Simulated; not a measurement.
# F₃GaH₃P: inputs that go wrong

Aim: try 3 inputs for F₃GaH₃P as typed, read how each ends, and find what has to change.

Method: the settings change from run to run; program: unnamed code, Gaussian basis.

## 1. The molecule

The structure was relaxed beforehand with PBE0-D4 in a triple-zeta def2 set.

SMILES `[F][Ga-]([F])([F])[PH3+]`, 8 atoms, charge 0, spin multiplicity 1.

Atoms are counted from 1 here; the program's logs count them from 0.

Bond lengths: F1–Ga2 1.754 Å, Ga2–F3 1.754 Å, Ga2–F4 1.754 Å, Ga2–P5 2.493 Å, P5–H6 1.406 Å, P5–H7 1.406 Å, P5–H8 1.406 Å. Angles: F1–Ga2–F3 117.0°, F1–Ga2–F4 117.0°, F1–Ga2–P5 100.2°, F3–Ga2–F4 117.0°, F3–Ga2–P5 100.1°, F4–Ga2–P5 100.2°, Ga2–P5–H6 117.2°, Ga2–P5–H7 117.2°, Ga2–P5–H8 117.2°, H6–P5–H7 100.7°, H6–P5–H8 100.7°, H7–P5–H8 100.7°.

## 2. Try 1

File in.yaml:

```yaml
crystal:
  periodic: [false, false, false]
  atoms:
    - {symbol: F, position_ang: [-0.150421, -2.040264, 1.276939]}
    - {symbol: Ga, position_ang: [0.736087, -1.171020, 0.038419]}
    - {symbol: F, position_ang: [2.309345, -0.537026, 0.483892]}
    - {symbol: F, position_ang: [0.540587, -1.722957, -1.614626]}
    - {symbol: P, position_ang: [-0.581201, 0.944092, -0.044220]}
    - {symbol: H, position_ang: [-1.670515, 1.058755, 0.837469]}
    - {symbol: H, position_ang: [-1.197177, 1.271461, -1.265094]}
    - {symbol: H, position_ang: [0.105494, 2.139760, 0.231321]}
basis:
  gaussian: {orbitals: def2-SVP}
total_charge: 1
magnetization: {spin_polarized: true, initial_magnetization: 1}
hamiltonian: {xc: {name: HF}}
correlation: {method: mp2, frozen_orbitals: {F: 0}}
accuracy: high
output: {forces: true}
```

The run is started by

```
> dft run in.yaml --threads 4 --pin off --events-out ev --progress --plain --max-ram 10444MiB
```

The program printed:

```text
Functional definition: HF
  name "HF"
  cite "Fock, Z. Phys. 61, 126 (1930) doi:10.1007/BF01340294"
  parent pbe
  exchange = exact_x
  correlation = 0
Error: "frozen_orbitals" has no count for Ga
```

Wall time 0.05 s (4 threads of Arm Neoverse V1, shared host).

**Diagnosis.** Refused before any calculation. Frozen orbitals are typed for one element alone, and the program wants a count for each. It also asks for charge 1 and multiplicity 2, another species or state than the molecule above. Fix: leave frozen_orbitals out, or give every element a count that its core really has, and set charge and spin to those of the species named.

## 3. Try 2

File in.yaml:

```yaml
crystal:
  periodic: [false, false, false]
  atoms:
    - {symbol: F, position_ang: [-0.150421, -2.040264, 1.276939]}
    - {symbol: Ga, position_ang: [0.736087, -1.171020, 0.038419]}
    - {symbol: F, position_ang: [2.309345, -0.537026, 0.483892]}
    - {symbol: F, position_ang: [0.540587, -1.722957, -1.614626]}
    - {symbol: P, position_ang: [-0.581201, 0.944092, -0.044220]}
    - {symbol: H, position_ang: [-1.670515, 1.058755, 0.837469]}
    - {symbol: H, position_ang: [-1.197177, 1.271461, -1.265094]}
    - {symbol: H, position_ang: [0.105494, 2.139760, 0.231321]}
basis:
  gaussian: {orbitals: cc-pVTZ-rifit}
magnetization: {spin_polarized: true, initial_magnetization: 2}
hamiltonian: {xc: {name: HSE06}, pseudopotentials: {relativity: scalar}}
accuracy: high
output: {forces: true}
```

Launched as before.

The program printed:

```text
Functional definition: HSE06
  name "HSE06"
  cite "Heyd, Scuseria & Ernzerhof, J. Chem. Phys. 118, 8207 (2003) doi:10.1063/1.1564060"
  cite "Krukau, Vydrov, Izmaylov & Scuseria, J. Chem. Phys. 125, 224106 (2006) doi:10.1063/1.2404663"
  cite "Heyd & Scuseria, J. Chem. Phys. 120, 7274 (2004) doi:10.1063/1.1668634"
  cite "Ernzerhof & Perdew, J. Chem. Phys. 109, 3313 (1998) doi:10.1063/1.476928"
  cite "Perdew, Burke & Ernzerhof, Phys. Rev. Lett. 77, 3865 (1996) doi:10.1103/PhysRevLett.77.3865"
  parent pbe
  parameter a = 0.25
  parameter omega = 0.11/bohr
  # The whole range is PBE's own exchange, as in plane waves. The composition of these papers is wPBEh.
  exchange = pbe_x - a*pbe_x_sr(omega) + a*exact_x_sr(omega)
  correlation = pbe_c
Error: with its integrals the run needs 16.76 GiB of memory, and 10.19 GiB are given
refused for memory
```

Wall time 1.7 s (4 threads of Arm Neoverse V1, shared host); peak memory 0.27 GiB.

**Diagnosis.** Refused before any calculation. The set cc-pVTZ-rifit is made for fitting, not for orbitals. It also asks for charge 0 and multiplicity 3, another species or state than the molecule above. The message speaks of memory, but more memory would only let a meaningless calculation run. Fix: name an orbital basis such as cc-pVTZ, and keep the fitting set for the fitting key, and set charge and spin to those of the species named.

## 4. Try 3

File in.yaml:

```yaml
crystal:
  periodic: [false, false, false]
  atoms:
    - {symbol: F, position_ang: [-0.150421, -2.040264, 1.276939]}
    - {symbol: Ga, position_ang: [0.736087, -1.171020, 0.038419]}
    - {symbol: F, position_ang: [2.309345, -0.537026, 0.483892]}
    - {symbol: F, position_ang: [0.540587, -1.722957, -1.614626]}
    - {symbol: P, position_ang: [-0.581201, 0.944092, -0.044220]}
    - {symbol: H, position_ang: [-1.670515, 1.058755, 0.837469]}
    - {symbol: H, position_ang: [-1.197177, 1.271461, -1.265094]}
    - {symbol: H, position_ang: [0.105494, 2.139760, 0.231321]}
basis:
  gaussian: {orbitals: cc-pVTZ, final_grid: {core_spheres: 1, valence_spheres: 1, degree: 1}}
hamiltonian: {xc: {name: PBE}}
accuracy: high
```

Same command.

The program printed, cut to the lines that bear on the results:

```text
Functional definition: PBE
  name "PBE"
  cite "Perdew, Burke & Ernzerhof, Phys. Rev. Lett. 77, 3865 (1996) doi:10.1103/PhysRevLett.77.3865"
  parent pbe
[...]
3524 factors; integrals over basis functions are off by at most 9.5e-9 eV
[...]
mean field -70250.25914494 eV, -2581.6494062407 hartree, gradient 3.4e-8 eV, S^2 0.000000; 4 other end points of the search recorded, 0 dependent functions left out
reference -70250.25914789 eV, -2581.6494063492 hartree; 38, 38 occupied and 171, 171 virtual orbitals, 3524 factors
Total energy: -70250.25914789 eV, -2581.6494063492 hartree
```

Run time: 37 s. Hardware: 4 threads of Arm Neoverse V1, shared host; peak memory 0.98 GiB.

What is wrong: It ended without an error, which proves nothing about the input. The integration grid is far too coarse. Its energy carries the error of the grid. To mend it, drop final_grid and take the default grid.

## 5. How the tries ended

| try | level | ended | cause | time |
| --- | --- | --- | --- | --- |
| 1 | MP2/def2-SVP | refused | frozen orbitals are typed for one element alone, and the program wants a count for each | 0.05 s |
| 2 | HSE06/cc-pVTZ-rifit | refused | the set cc-pVTZ-rifit is made for fitting, not for orbitals | 1.7 s |
| 3 | PBE/cc-pVTZ | converged | the integration grid is far too coarse | 37 s |

2 refused, 1 converged. A refusal costs next to no computing time. The dangerous case is the input that converges on a wrong geometry, charge, spin, basis or grid: often only a look at the input shows it.
